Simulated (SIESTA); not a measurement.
Crystal: Si.

```
Si
1.0
     0.00000    2.72185    2.72185
     2.72185    0.00000    2.72185
     2.72185    2.72185    0.00000
Si
2
Cartesian
  2.7219 2.7219 2.7219
  4.0828 4.0828 4.0828
```

```yaml
Program: SIESTA 5.4.2
Task: relaxation of cell and atoms
Functional: PBE
Potentials_or_basis: PseudoDojo 0.4 standard (PBE files)
Basis: SZ (energy shift 0.003 Ry)
Grid_cutoff: 500 Ry
Energy_shift: 0.003 Ry
k_mesh: 8 × 8 × 8
Occupations: fermi-dirac, width 0.05 eV
Spin: no spin polarisation
```

At the start: pressure 9.9 GPa; volume 20.16 Å³/atom.

Question: Where does the relaxation end?

Answer: Over 4 steps the energy falls by 65.8 meV/atom and the volume is 22.52 Å³/atom (+11.7 %); space group Fd-3m (No. 227, to 0.05 Å).

The path:
```csv
step,energy change (eV),largest force (eV/Å),pressure (GPa),volume (Å³)
1,0.0000,0.0000,9.90,40.33
2,-0.0148,0.0000,9.22,40.58
3,-0.1299,0.0000,0.97,44.44
4,-0.1316,0.0000,-0.03,45.05
```

Final structure:
```yaml
crystal:
  lattice:
    - [0.00000, 2.82407, 2.82407]
    - [2.82407, 0.00000, 2.82407]
    - [2.82407, 2.82407, 0.00000]
  atoms:
    - { symbol: Si, position: [0.50000, 0.50000, 0.50000] }
    - { symbol: Si, position: [0.75000, 0.75000, 0.75000] }
```

Caveat: the basis has no polarisation orbitals; the basis of atomic orbitals isn't converged, which shifts pressures, moduli and gaps.

Cost: the PBE cell relaxation behind this (2 atoms in its input) took 15 s of wall time on one thread of Arm Neoverse V1. The command was `siesta < Si.fdf > Si.out 2>&1`. The host was shared with other jobs.
